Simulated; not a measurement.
**Pa: relativity, spin-orbit coupling and the nucleus**

What happens to Pa at a fixed cell under these changes: no relativity; spin-orbit coupling on; point nuclei?

Method: DFT, at the level named in each step.

### 1 The structure to begin with

The structure is tetragonal, space group I4/mmm (No. 139). Conventional cell: a = 3.940 Å, b = 3.940 Å, c = 3.244 Å, α = 90.00°, β = 90.00°, γ = 90.00°. Pa (site symmetry 4/mmm) has 10 Pa at 3.22 to 3.24 Å as nearest neighbours.

Structure file:

```xyz
1
Lattice="-1.9700 1.9700 1.6220 1.9700 -1.9700 1.6220 1.9700 1.9700 -1.6220" Properties=species:S:1:pos:R:3 pbc="T T T"
Pa    0.0000    0.0000    0.0000
```

The cell comes from a crystallographic database entry that wasn't checked; take it as a given geometry, which may be far from equilibrium.

### 2 No relativity, LAPW

The input, input.yaml:

```yaml
crystal:
  lattice:
    - [-1.97, 1.97, 1.622]
    - [1.97, -1.97, 1.622]
    - [1.97, 1.97, -1.622]
  atoms:
    - { symbol: Pa, position: [0.0, 0.0, 0.0] }
kpoints:
  mp_grid: { grid: [13, 13, 12] }
  band_path:
    path:
      - [0.0, 0.0, 0.0]
      - [0.0, 0.0, 0.5]
      - [-0.5, 0.5, 0.5]
      - [0.0, 0.0, 0.0]
      - [0.4194764101, 0.4194764101, -0.4194764101]
      - [-0.4194764101, 0.5805235899, 0.4194764101]
      - [-0.5, 0.5, 0.5]
      - [0.0, 0.0, 0.5]
      - [0.25, 0.25, 0.25]
    npoints: 5
scf:
  occupations: { method: fermi_dirac, width: 0.05 }
hamiltonian:
  xc: pbe
  pseudopotentials:
    kind: all_electron
    lapw: { basis_error: 0.0005 }
    relativity: none
output:
  forces: true
  stress: true
  eigenvalues: true
```

Log, cut to the lines that bear on the results:

```text
Warning: crystal.symmetry: narrowed to the stabiliser of the k-point mesh — unitary ops 16 → 4; excluded 12 operations that carry a point of the 13×13×12 mesh (shift [0, 0, 0]) off the mesh (the run samples exactly the mesh kpoints.mp_grid names, as under crystal.symmetry.detect: false, [...]
LAPW: plane waves up to 7.589 Å⁻¹, error target 5.0e-4 eV per atom; Pa in spheres of 1.612 Å, 31 of its electrons in bands, Dirac shells []
band count auto-derived: 25 (N_el = 31.0; filled up to band 16; 20 by the electrons, moments and atoms)
[...]
Pseudopotentials: kind: all_electron
Pseudopotential: Pa, LAPW, valence charge 31, Schrödinger's equation, point nucleus
Functional definition: PBE
[...]
Crystal: 1 atoms, lattice volume = 25.179 Å³
Basis set: ecut = 219.433199834274 eV, 183 PW (Γ), exchange–correlation at level 2
Bands: 25, of which v1, the nominal top of the filled ones, is band 16 counted from 1 (15 counted from 0)
Symmetry: 4 space group operations
k-points: 553 of 2028
[...]
SCF iter   1: F=—  HF=-680597.982245 eV  |F-HF|=—  |Δ(HF+E_count)|=         —  Δρ=1.10e-2  dr2=4.16e-2  ethr=1.33e-4  ⟨swp⟩=3.0  Hψ=90407  notcnv=0
[...]
the basis was enlarged: its passes take 2.5 MiB over the memory plan, 1 of 1 planned eigensolver slots
[...]
SCF iter  10: F=-680597.982045 eV  HF=-680597.982045 eV  |F-HF|=3.52e-8  |Δ(HF+E_count)|=   7.92e-8  Δρ=1.46e-5  dr2=6.71e-8  ethr=2.26e-9  ⟨swp⟩=2.0  Hψ=39827  notcnv=0
[...]
NSCF: frozen V_eff on 41 k-points
SCF converged after 10 iterations
Free energy (F): -680597.982045 eV
[...]
E sigma→0 (E₀):  -680597.958641 eV
Entropy (-TS):   -0.046808 eV (-46.808 meV/atom)
Fermi energy:    26.253242 eV
[...]
--- Forces (eV/Å), atoms counted from 1 ---
  atom   1  Pa    -0.00000000    -0.00000000     0.00000000
[...]
--- Stress (GPa, compression-positive) ---
      -15.082183      -0.011938      -0.005333
       -0.011938     -15.082183      -0.005333
       -0.005333      -0.005333     -25.473571
  P = ⅓ Tr σ = -18.5460 GPa (-185.460 kbar)
--- Band table (eV; the first three rows and the last of 553) ---
  k-point 0: bands = ["-194.2344", "-146.4623", "-146.3925", "-146.3915", "-63.4169", "-63.3745", "-63.3735", "-63.3497", "-63.3242", "-1.6910", "14.6824", "14.6832", "15.2589", "25.4914", "25.4923", "26.2589", "26.9282", "27.3093", "27.3094", "27.5822", "27.9557", "28.0806", "29.9057", [...]
[...]
```

Wall time 75 s (1 thread, shared host).

This run gives: pressure -18.55 GPa; no gap.

### 3 Spin-orbit coupling on, LAPW

Edit input.yaml of step 2 so:

```diff
@@ -25,6 +25,3 @@
   xc: pbe
-  pseudopotentials:
-    kind: all_electron
-    lapw: { basis_error: 0.0005 }
-    relativity: none
+  pseudopotentials: { kind: all_electron, lapw: { basis_error: 0.0005 } }
 output:
@@ -33 +30,4 @@
   eigenvalues: true
+magnetization:
+  noncollinear: true
+  spin_orbit: true
```

Log:

```text
Warning: crystal.symmetry: narrowed to the stabiliser of the k-point mesh — unitary ops 16 → 4, anti-unitary 16 → 4; excluded 24 operations that carry a point of the 13×13×12 mesh (shift [0, 0, 0]) off the mesh (the run samples exactly the mesh kpoints.mp_grid names, as under crystal.symmetry.detect: false, and its converged state has the mesh's symmetry, not the crystal's; ε∞, the Born charges and the force constants of a linear response (`dielectric:` by the response, `phonons.method: dfpt`) are averaged over those of the crystal's operations that the state keeps within a tolerance, where `mesh_tensors`, `unaveraged_element` or `gamma_mean_max_change_ev_ang2` stands beside them; a row that `dielectric.field_direction` solves alone is averaged likewise, with nothing beside; a Γ-centred mesh of equal divisions is mapped onto itself by every operation and keeps the whole group, as does a half-shifted one under kpoints.further_shifts: images)
LAPW: plane waves up to 8.172 Å⁻¹, error target 5.0e-4 eV per atom; Dirac's equation on spinors; Pa in spheres of 1.612 Å, 31 of its electrons in bands
band count auto-derived: 50 (N_el = 31.0; filled up to band 31; 40 by the electrons, moments and atoms)
Engine: dft
Pseudopotentials: kind: all_electron
Pseudopotential: Pa, LAPW, valence charge 31, Dirac's equation, gaussian nucleus
Functional definition: PBE
  parameter kappa = 0.804
  parameter beta = 0.06672455060314922
  exchange = pbe_x(kappa = kappa, mu = beta*pi^2/3)
  correlation = pbe_c(beta = beta)
non-collinear run that drives no moment, with spin-orbit: no starting moment large enough to seed its density (crystal.atoms[].spin), no starting occupations that ask for one, no magnetisation constraint and no magnetic field, so the semilocal B_xc is pinned to zero
Crystal: 1 atoms, lattice volume = 25.179 Å³
Basis set: ecut = 254.45420865823917 eV, 225 PW (Γ), exchange–correlation at level 2
Bands: 50, of which v1, the nominal top of the filled ones, is band 31 counted from 1 (30 counted from 0)
Symmetry: 4 space group operations + 4 with time reversal
k-points: 553 of 2028
Non-local potential: Pa, projectors of the file, none
Initial density: superposition of atomic densities (chi_scale 0.1, normalization cell)
Initial wavefunctions: plane waves of lowest kinetic energy (no species holds an atomic orbital)
Functional: x = pbe(κ = 0.804, μ = 0.2195149727645171), c = pbe(β = 0.06672455060314922)
iter 1 solved again at ethr=1.05e-3 eV; its pass at ethr=1.00e-1 eV (dr2=3.27e-1 eV) is discarded
SCF iter   1: F=—  HF=-742515.674314 eV  |F-HF|=—  |Δ(HF+E_count)|=         —  Δρ=4.04e-2  dr2=3.27e-1  dr2_m=0.00e0 (ungated)  ethr=1.05e-3  |M|=0.00e0 ∫|m|=0.00e0 μB  β_m=0.30  ⟨swp⟩=2.2  Hψ=168822  notcnv=0
preconditioner: auto → Kerker (q_TF=auto, 2.825 Å⁻¹)  [metal: Δε(μ)=0.001 eV  Ē_g=14.825 eV  σ=0.050 eV  W_gap=0.00  n_scr=12 (ndim 8)  ℏωp=24.5 eV  f_vac=0.000  D(μ)=1.33/eV (n_scr^D=12)]
spin=Noncollinear: Kerker preconditioning applied to the charge; magnetization (m_x, m_y, m_z) channels mix plain (no charge-response kernel on spin).
SCF iter   2: F=—  HF=-742513.563882 eV  |F-HF|=—  |Δ(HF+E_count)|=    2.11e0  Δρ=2.01e-2  dr2=9.07e-2  dr2_m=0.00e0 (ungated)  ethr=1.05e-3  |M|=0.00e0 ∫|m|=0.00e0 μB  β_m=0.37  ⟨swp⟩=2.2  Hψ=87838  notcnv=0
SCF iter   3: F=—  HF=-742513.353111 eV  |F-HF|=—  |Δ(HF+E_count)|=   2.11e-1  Δρ=8.14e-3  dr2=1.93e-2  dr2_m=0.00e0 (ungated)  ethr=2.93e-4  |M|=0.00e0 ∫|m|=0.00e0 μB  β_m=0.55  ⟨swp⟩=2.0  Hψ=88312  notcnv=0
SCF iter   4: F=—  HF=-742513.353777 eV  |F-HF|=—  |Δ(HF+E_count)|=         —  Δρ=6.98e-3  dr2=1.30e-2  dr2_m=0.00e0 (ungated)  ethr=6.22e-5  |M|=0.00e0 ∫|m|=0.00e0 μB  β_m=0.67  ⟨swp⟩=2.0  Hψ=81880  notcnv=0
the basis was enlarged: its passes take 13.3 MiB over the memory plan, 1 of 1 planned eigensolver slots
SCF iter   5: F=—  HF=-742513.341255 eV  |F-HF|=—  |Δ(HF+E_count)|=   1.25e-2  Δρ=2.06e-3  dr2=1.37e-3  dr2_m=0.00e0 (ungated)  ethr=4.20e-5  |M|=0.00e0 ∫|m|=0.00e0 μB  β_m=0.74  ⟨swp⟩=2.0  Hψ=76974  notcnv=0
SCF iter   6: F=—  HF=-742513.340608 eV  |F-HF|=—  |Δ(HF+E_count)|=   6.47e-4  Δρ=9.97e-4  dr2=3.31e-4  dr2_m=0.00e0 (ungated)  ethr=4.41e-6  |M|=0.00e0 ∫|m|=0.00e0 μB  β_m=0.87  ⟨swp⟩=2.0  Hψ=78694  notcnv=0
iter 7 solved again at ethr=7.89e-8 eV; its pass at ethr=1.07e-6 eV (dr2=2.45e-5 eV) is discarded
SCF iter   7: F=—  HF=-742513.340425 eV  |F-HF|=—  |Δ(HF+E_count)|=   1.84e-4  Δρ=2.63e-4  dr2=2.44e-5  dr2_m=0.00e0 (ungated)  ethr=7.89e-8  |M|=0.00e0 ∫|m|=0.00e0 μB  β_m=0.86  ⟨swp⟩=2.0  Hψ=129738  notcnv=0
SCF iter   8: F=—  HF=-742513.340405 eV  |F-HF|=—  |Δ(HF+E_count)|=   1.95e-5  Δρ=8.44e-5  dr2=2.85e-6  dr2_m=0.00e0 (ungated)  ethr=7.88e-8  |M|=0.00e0 ∫|m|=0.00e0 μB  β_m=0.90  ⟨swp⟩=2.0  Hψ=78684  notcnv=0
SCF iter   9: F=—  HF=-742513.340405 eV  |F-HF|=—  |Δ(HF+E_count)|=   3.98e-7  Δρ=2.24e-5  dr2=1.97e-7  dr2_m=0.00e0 (ungated)  ethr=9.21e-9  |M|=0.00e0 ∫|m|=0.00e0 μB  β_m=0.91  ⟨swp⟩=2.0  Hψ=78682  notcnv=0
SCF iter  10: F=-742513.340405 eV  HF=-742513.340405 eV  |F-HF|=7.10e-9  |Δ(HF+E_count)|=   9.67e-8  Δρ=4.45e-6  dr2=4.81e-9  dr2_m=0.00e0 (ungated)  ethr=6.37e-10  |M|=0.00e0 ∫|m|=0.00e0 μB  ⟨swp⟩=2.0  Hψ=78682  notcnv=0
SCF 1 converged in 10 iterations: F = -742513.340405 eV  dr2 = 4.81e-9
NSCF: frozen V_eff on 41 k-points
SCF converged after 10 iterations
Magnetization: |M| = 0.0000 μB,  M = (+0.0000, +0.0000, +0.0000) μB
Absolute magnetization: 0.0000 μB (∫|m|)
  site 0: m = (+0.0000, +0.0000, +0.0000) μB, |m| = 0.0000 μB  (R = 1.61 Å)
Free energy (F): -742513.340405 eV
Harris-Foulkes:  -742513.340405 eV  (|F-HF|=7.10e-9)
Internal energy: -742513.318760 eV  (E = F + TS)
E sigma→0 (E₀):  -742513.329582 eV
Entropy (-TS):   -0.021645 eV (-21.645 meV/atom)
Fermi energy:    26.644885 eV
--- Per-component energies (eV) ---
  E_band       = -2042.360223
  E_kinetic    = 902929.106264
  E_xc         = -12764.731151
  E_electrostatic = -1632677.693873  (all electrons and nuclei)
  E_smearing   = -0.021645  (= −TS)
  E_closure    = 0.000000  (closes the sum)
  E_atoms      = -742504.575059  (free atoms, spherical and without spin; not in F)
  Σ components = -742513.340405   (vs F -742513.340405, Δ=0.00e0)
  Basis errors (estimates in eV, not in F): energy 3.5e-5 per atom: plane waves 2.0e-5 (1.1e-5 summed), levels above the bands 5.9e-56, relativity 4.1e-7, radial functions 1.4e-5, core shells 3.9e-8; eigenvalues (radial functions only) 3.3e-7; not estimated: angular momenta, meshes, grids; target (lapw.basis_error) 5.0e-4; muffin-tin radii Pa 1.612 Å
--- Forces (eV/Å), atoms counted from 1 ---
  atom   1  Pa    -0.00000000     0.00000000     0.00000000
  max |Σ_I F_I| component: 3.79e-29 eV/Å
--- Stress (GPa, compression-positive) ---
       -0.642950      -0.150095      -0.082408
       -0.150095      -0.642950      -0.082408
       -0.082408      -0.082408      -1.604688
  P = ⅓ Tr σ = -0.9635 GPa (-9.635 kbar)
--- Band table (eV; the first three rows and the last of 553) ---
  k-point 0: bands = ["-263.6866", "-263.6866", "-204.6917", "-204.6917", "-154.4125", "-154.4125", "-154.3816", "-154.3816", "-67.6096", "-67.6096", "-67.5786", "-67.5786", "-60.1583", "-60.1583", "-60.1294", "-60.1294", "-60.1162", "-60.1162", "-15.1276", "-15.1276", "3.2445", "3.2445", "12.3347", "12.3347", "12.7017", "12.7017", "22.0085", "22.0085", "26.3048", "26.3048", "26.3314", "26.3314", "26.4643", "26.4643", "27.2465", "27.2465", "28.4386", "28.4386", "28.7680", "28.7680", "29.1054", "29.1054", "29.5999", "29.5999", "29.6442", "29.6442", "29.9153", "29.9153", "29.9714", "29.9714"]
  k-point 1: bands = ["-263.6866", "-263.6866", "-204.6917", "-204.6917", "-154.4125", "-154.4125", "-154.3816", "-154.3816", "-67.6095", "-67.6095", "-67.5786", "-67.5786", "-60.1582", "-60.1582", "-60.1292", "-60.1292", "-60.1162", "-60.1162", "-15.1018", "-15.1018", "3.1837", "3.1837", "12.0914", "12.0914", "12.6195", "12.6195", "22.4047", "22.4047", "26.0631", "26.0631", "26.3117", "26.3117", "26.8035", "26.8035", "27.2654", "27.2654", "28.4573", "28.4573", "28.6231", "28.6231", "28.9588", "28.9588", "29.3950", "29.3950", "29.6162", "29.6162", "29.8895", "29.8895", "30.7761", "30.7761"]
  k-point 2: bands = ["-263.6866", "-263.6866", "-204.6917", "-204.6917", "-154.4125", "-154.4125", "-154.3816", "-154.3816", "-67.6093", "-67.6093", "-67.5785", "-67.5785", "-60.1581", "-60.1581", "-60.1287", "-60.1287", "-60.1162", "-60.1162", "-15.0304", "-15.0304", "3.0125", "3.0125", "11.4259", "11.4259", "12.5177", "12.5177", "23.2152", "23.2152", "26.0070", "26.0070", "26.2841", "26.2841", "27.1859", "27.1859", "27.3432", "27.3432", "28.2874", "28.2874", "28.5854", "28.5854", "28.8802", "28.8802", "29.3575", "29.3575", "29.6125", "29.6125", "29.7955", "29.7955", "32.1189", "32.1189"]
  k-point 552: bands = ["-263.6866", "-263.6866", "-204.6917", "-204.6917", "-154.4126", "-154.4126", "-154.3816", "-154.3816", "-67.6080", "-67.6080", "-67.5775", "-67.5775", "-60.1571", "-60.1571", "-60.1248", "-60.1248", "-60.1154", "-60.1154", "-14.3818", "-14.3818", "1.8410", "1.8410", "9.0689", "9.0689", "10.3019", "10.3019", "22.7191", "22.7191", "23.3543", "23.3543", "27.1590", "27.1590", "27.6976", "27.6976", "27.7318", "27.7318", "27.9861", "27.9861", "28.9466", "28.9466", "29.1962", "29.1962", "29.2304", "29.2304", "35.8748", "35.8748", "36.3153", "36.3153", "36.8241", "36.8241"]
```

Wall time 15 min (1 thread, shared host).

Result: pressure -0.96 GPa; no gap.

At the corners of the path (eV, zero at the Fermi level):

| point | band 27 | band 28 | band 29 | band 30 | band 31 | band 32 | band 33 |
| --- | --- | --- | --- | --- | --- | --- | --- |
| Γ | -4.64 | -4.64 | -0.34 | -0.34 | -0.31 | -0.31 | -0.18 |
| X | -3.06 | -3.06 | -0.44 | -0.44 | 0.25 | 0.25 | 1.06 |
| M | -3.98 | -3.98 | -3.31 | -3.31 | 0.51 | 0.51 | 1.07 |
| Γ | -4.64 | -4.64 | -0.34 | -0.34 | -0.31 | -0.31 | -0.18 |
| Z | -3.72 | -3.72 | -2.10 | -2.10 | 0.42 | 0.42 | 0.98 |
| Z0 | -3.72 | -3.72 | -2.10 | -2.10 | 0.42 | 0.42 | 0.98 |
| M | -3.98 | -3.98 | -3.31 | -3.31 | 0.51 | 0.51 | 1.07 |
| X | -3.06 | -3.06 | -0.44 | -0.44 | 0.25 | 0.25 | 1.06 |
| P | -0.73 | -0.73 | 0.42 | 0.42 | 0.57 | 0.57 | 0.77 |

### 4 Spin-orbit coupling on, PAW

Edit input.yaml of step 3 so:

```diff
@@ -25,3 +25,3 @@
   xc: pbe
-  pseudopotentials: { kind: all_electron, lapw: { basis_error: 0.0005 } }
+  pseudopotentials: { kind: paw_fr }
 output:
@@ -30,2 +30,3 @@
   eigenvalues: true
+  efg: { contact_densities: true }
 magnetization:
```

Log, cut to the lines that bear on the results:

```text
Warning: crystal.symmetry: narrowed to the stabiliser of the k-point mesh — unitary ops 16 → 4, anti-unitary 16 → 4; excluded 24 operations that carry a point of the 13×13×12 mesh (shift [0, 0, 0]) off the mesh (the run samples exactly the mesh kpoints.mp_grid names, as under [...]
band count auto-derived: 32 (N_el = 13.0; filled up to band 13; 22 by the electrons, moments and atoms)
[...]
Pseudopotentials: kind: paw_fr
Pseudopotential: Pa, paw_fr, valence charge 13, recommended cutoff 420 eV (normal)#standard-fr
Functional definition: PBE
[...]
non-collinear run that drives no moment, with spin-orbit: no starting moment large enough to seed its density (crystal.atoms[].spin), no starting occupations that ask for one, no magnetisation constraint and no magnetic field, so the semilocal B_xc is pinned to zero
Crystal: 1 atoms, lattice volume = 25.179 Å³
Basis set: ecut = 420 eV, 513 PW (Γ), exchange–correlation on 48×48×48 points (8 copies of the dense FFT grid, shifted against one another)
[...]
NSCF: frozen V_eff on 41 k-points
SCF converged after 8 iterations
Magnetization: |M| = 0.0000 μB,  M = (+0.0000, +0.0000, +0.0000) μB
Absolute magnetization: 0.0000 μB (∫|m|)
  site 0: m = (+0.0000, +0.0000, +0.0000) μB, |m| = 0.0000 μB  (R = 1.33 Å)
Free energy (F): -13726.722465 eV
[...]
E sigma→0 (E₀):  -13726.711588 eV
Entropy (-TS):   -0.021755 eV (-21.755 meV/atom)
Fermi energy:    19.901182 eV
[...]
--- Forces (eV/Å), atoms counted from 1 ---
  atom   1  Pa    -0.00000000    -0.00000000     0.00000000
[...]
--- Stress (GPa, compression-positive) ---
       -0.691002      -0.148276      -0.081160
       -0.148276      -0.691002      -0.081160
       -0.081161      -0.081161      -1.629047
  P = ⅓ Tr σ = -1.0037 GPa (-10.037 kbar)
--- PAW observables at the nuclei: V_zz in 10²¹ V/m², potentials from the cell's mean, atoms counted from 1 ---
  atom   1  Pa V_zz =   +17.909912   η = 0.1213   by run symmetry: allowed
            electrostatic potential = -21025.318200 V   contact ρ = 34351323.966151 e/Å³
--- Band table (eV; the first three rows and the last of 553) ---
[...]
```

Wall time 71 s (1 thread, shared host).

This run gives: pressure -1.00 GPa; no gap; Vzz Pa 17.9 (10²¹ V/m²).

(Part 1 of 2 ends here.)
